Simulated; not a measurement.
# SrMg (P3m1): relaxation followed by a look at the electronic structure from a Python script

The task is a relaxation followed by a look at the electronic structure, for SrMg (P3m1).

All numbers are computed with an electronic-structure code through its Python package. Level of theory: DFT r2SCAN, plane waves, PAW.

**1. Starting point**

The structure is trigonal, space group P3m1 (No. 156). The conventional cell has a = 4.173 Å, b = 4.173 Å, c = 16.009 Å, α = 90.00°, β = 90.00°, γ = 120.00°. Sr (site symmetry 3m) has 6 Mg at 3.57 to 3.61 Å as nearest neighbours. Sr (site symmetry 3m) has 3 Mg at 3.60 Å as nearest neighbours. Sr (site symmetry 3m) has 3 Mg at 3.59 Å as nearest neighbours. Mg (site symmetry 3m) has 3 Mg at 3.07 Å as nearest neighbours. Mg (site symmetry 3m) has 6 Sr at 3.59 to 3.61 Å as nearest neighbours.

No structure file is read: the coordinates are typed or built in the script.

**2. The script**

File run_pipeline.py:

```python
"""Relax SrMg, then bands and states at the relaxed cell."""

import warnings

import dft as az
import numpy as np

SETTINGS = {
    "functional": "r2scan",
    "cutoff_ev": 600,
    "filling": "Fermi-Dirac",
    "sigma": 0.15,
}


def count_gap(report):
    # lowest empty less highest filled band, counting bands; zero where they overlap
    return max(report.get("gap_by_band_count_ev") or 0.0, 0.0)


def setup_for(crystal, spacing):
    return (
        crystal.calculation()
        .functional(SETTINGS["functional"])
        .basis(SETTINGS["cutoff_ev"])
        .occupations(SETTINGS["filling"], width=SETTINGS["sigma"])
        .kpoints(spacing=spacing)
    )

warnings.simplefilter("ignore", az.DeckWarning)

vectors = np.array([
    [4.172782, 0.0, 0.0],
    [-2.086391, 3.613735, 0.0],
    [0.0, 0.0, 16.008788],
])
structure = (
    az.Lattice.of(vectors)
    .atom("Sr", (0.0, 0.0, 0.982611))
    .atom("Sr", (2 / 3, 1 / 3, 0.532245))
    .atom("Sr", (0.0, 0.0, 0.317265))
    .atom("Mg", (2 / 3, 1 / 3, 0.817711))
    .atom("Mg", (0.0, 0.0, 0.699301))
    .atom("Mg", (2 / 3, 1 / 3, 0.150868))
)

relaxed = setup_for(structure, 0.34).relax(cell=True, force_tolerance=0.01, max_steps=40).checkpoint(write="relax.run").run()
cell = np.asarray(relaxed.lattice.cell_ang)
print("relaxed edges (A):", np.linalg.norm(cell, axis=1).round(4), " volume:", round(abs(np.linalg.det(cell)), 3), "A^3")
for site in relaxed.lattice.sites:
    print(" ", site.symbol, np.round(site.position_frac, 4) + 0.0)

final = az.Crystal.from_checkpoint("relax.run")
result = setup_for(final, 0.26).stress().band_table().density_of_states(energy_step=0.05).run()
summary = result.report
dos = result.density_of_states()
print(f"pressure at the relaxed cell {np.trace(summary['stress_gpa']) / 3:.3f} GPa, gap by band count {count_gap(summary):.3f} eV")
if count_gap(summary) == 0:
    print("states/eV at the Fermi level:", round(float(np.interp(dos.fermi_ev, dos.energies_ev, dos.spin_summed_g_bin_mean_per_ev)), 3))
```

**3. What the engine is handed**

The package turns the script's settings into the engine's input (first run):

```yaml
crystal:
  lattice:
    - [4.172782, 0.0, 0.0]
    - [-2.086391, 3.613735, 0.0]
    - [0.0, 0.0, 16.008788]
  atoms:
    - { symbol: Sr, position: [0.0, 0.0, 0.982611] }
    - { symbol: Sr, position: [0.6666666666666666, 0.3333333333333333, 0.532245] }
    - { symbol: Sr, position: [0.0, 0.0, 0.317265] }
    - { symbol: Mg, position: [0.6666666666666666, 0.3333333333333333, 0.817711] }
    - { symbol: Mg, position: [0.0, 0.0, 0.699301] }
    - { symbol: Mg, position: [0.6666666666666666, 0.3333333333333333, 0.150868] }
basis:
  ecutwfc: 600.0
kpoints:
  mp_grid:
    kspacing: 0.34
hamiltonian:
  xc: r2scan
scf:
  occupations:
    method: fermi_dirac
    width: 0.15
relax:
  f_tol: 0.01
  max_steps: 40
  cell: {}
checkpoint:
  write: relax.run
```

**4. Running it**

Command:

```
$ python run_pipeline.py
```

Standard output:

```text
relaxed edges (A): [ 4.1196  4.1196 16.6059]  volume: 244.059 A^3
  Sr [0.     0.     0.9854]
  Sr [0.6667 0.3333 0.5322]
  Sr [0.    0.    0.315]
  Mg [0.6667 0.3333 0.8192]
  Mg [0.     0.     0.6976]
  Mg [0.6667 0.3333 0.1506]
pressure at the relaxed cell 0.030 GPa, gap by band count 0.000 eV
states/eV at the Fermi level: 5.615
```

Wall time 9.7 min (1 thread of Arm Neoverse N1, shared host); peak memory 1.3 GiB.

**5. What changed from run to run**

The engine's inputs for the other runs:

Run 2, against run 1:

```diff
@@ -3,3 +3,3 @@
-    - [4.172782, 0.0, 0.0]
-    - [-2.086391, 3.613735, 0.0]
-    - [0.0, 0.0, 16.008788]
+    - [4.119565237227476, -8.604548614732159e-35, 1.3129088680745386e-17]
+    - [-2.059782618613738, 3.567648147986261, -3.2822721701863473e-18]
+    - [5.0369466609548814e-17, 1.4540412552980445e-17, 16.605857666757775]
@@ -7,6 +7,6 @@
-    - { symbol: Sr, position: [0.0, 0.0, 0.982611] }
-    - { symbol: Sr, position: [0.6666666666666666, 0.3333333333333333, 0.532245] }
-    - { symbol: Sr, position: [0.0, 0.0, 0.317265] }
-    - { symbol: Mg, position: [0.6666666666666666, 0.3333333333333333, 0.817711] }
-    - { symbol: Mg, position: [0.0, 0.0, 0.699301] }
-    - { symbol: Mg, position: [0.6666666666666666, 0.3333333333333333, 0.150868] }
+    - { symbol: Sr, position: [1.6139161108502709e-18, 4.611188888143723e-19, 0.9854236895463728] }
+    - { symbol: Sr, position: [0.6666666666666666, 0.33333333333333326, 0.5322252421739454] }
+    - { symbol: Sr, position: [-1.325398678196287e-18, -3.786853366275085e-19, 0.31495513086747434] }
+    - { symbol: Mg, position: [0.6666666666666666, 0.33333333333333326, 0.8192011349286356] }
+    - { symbol: Mg, position: [-9.792574207099917e-19, -2.7978783448857225e-19, 0.6975943765318274] }
+    - { symbol: Mg, position: [0.6666666666666666, 0.33333333333333326, 0.15060142595174458] }
@@ -17 +17 @@
-    kspacing: 0.34
+    kspacing: 0.26
@@ -24,6 +24,5 @@
-relax:
-  f_tol: 0.01
-  max_steps: 40
-  cell: {}
-checkpoint:
-  write: relax.run
+output:
+  dos:
+    de: 0.05
+  stress: true
+  eigenvalues: true
```

**6. The runs side by side**

From the records of these 2 runs:

```
run   kind of run  k spacing  energy from run 1 (meV/atom)  final volume (Å³/atom)  pressure (GPa)  SCF cycles in all  CPU time (s)
  1    relaxation       0.34                          0.00                   40.68            0.00                 52           480
  2  single point       0.26                          7.07                   40.68            0.03                  9            91
```

Energies are free energies F = E - TS of the smeared occupations. 

**7. The relaxation of run 1, step by step**

Relaxation path:

| step | E - E(step 1) (eV/cell) | largest force component (eV/Å) | pressure (GPa) | volume (Å³) |
| --- | --- | --- | --- | --- |
| 1 | 0.0000 | 0.0952 | 0.40 | 241.40 |
| 2 | -0.0175 | 0.0259 | 0.15 | 244.45 |
| 3 | -0.0233 | 0.0197 | -0.06 | 246.52 |
| 4 | -0.0250 | 0.0117 | -0.08 | 246.17 |
| 5 | -0.0261 | 0.0135 | 0.04 | 243.59 |
| 6 | -0.0263 | 0.0009 | 0.00 | 244.06 |
| 7 | -0.0266 | 0.0009 | 0.00 | 244.06 |

Step 1 is the start. Step 7 repeats the geometry before it on a plane-wave basis chosen anew for that cell, so its energy need not be comparable with the rows above.

|  | before | after | change |
| --- | --- | --- | --- |
| a (Å) | 4.173 | 4.120 | -1.3 % |
| b (Å) | 4.173 | 4.120 | -1.3 % |
| c (Å) | 16.009 | 16.606 | +3.7 % |
| volume (Å³/atom) | 40.23 | 40.68 | +1.1 % |
| shortest distance (Å) | 3.066 | 3.120 | +1.8 % |
| space group (0.01 Å) | P3m1 | P3m1 | same |

Forces and stress were held to the start's 6 operations: a distortion of lower symmetry was not tested.

**8. Density of states**

From dos.tsv among the run's results (run 2), states per cell in windows of 2 eV from the Fermi level (on a coarse mesh the curve is spiky, and it ends where the bands solved end):

```
from  to  states
 -10  -8    0.00
  -8  -6    0.00
  -6  -4    0.97
  -4  -2    3.83
  -2   0    7.36
   0   2   11.23
   2   4    2.61
```

**9. Summary of results**

| quantity | value |
| --- | --- |
| runs compared | 2 |
| moves of the relaxation of run 1 | 5 |
| energy gained in run 1 (ahead of the last change of basis) | 4.4 meV/atom |
| last largest force component of run 1 | 0.0009 eV/Å |
| relaxed conventional cell of run 1 | a = 4.120 Å, b = 4.120 Å, c = 16.606 Å, α = 90.00°, β = 90.00°, γ = 120.00° |
| space group at the end of run 1 | P3m1 |

In words: In run 1, over 5 moves the cell grew by 1.1 % in volume, and the space group stayed P3m1. An absolute Fermi energy rests on an arbitrary zero of the periodic potential and has no direct meaning. The smearing is wide enough that free energy and stress hold a thermal part of the electrons. The structure comes from a database of computed cells and needn't be a stable or known phase. Where the second run takes another functional or mesh than the relaxation, its pressure isn't zero; pressure is positive in compression. The computed bands are complete only to about 1.2 eV above the Fermi level; beyond that the density of states is undercounted.
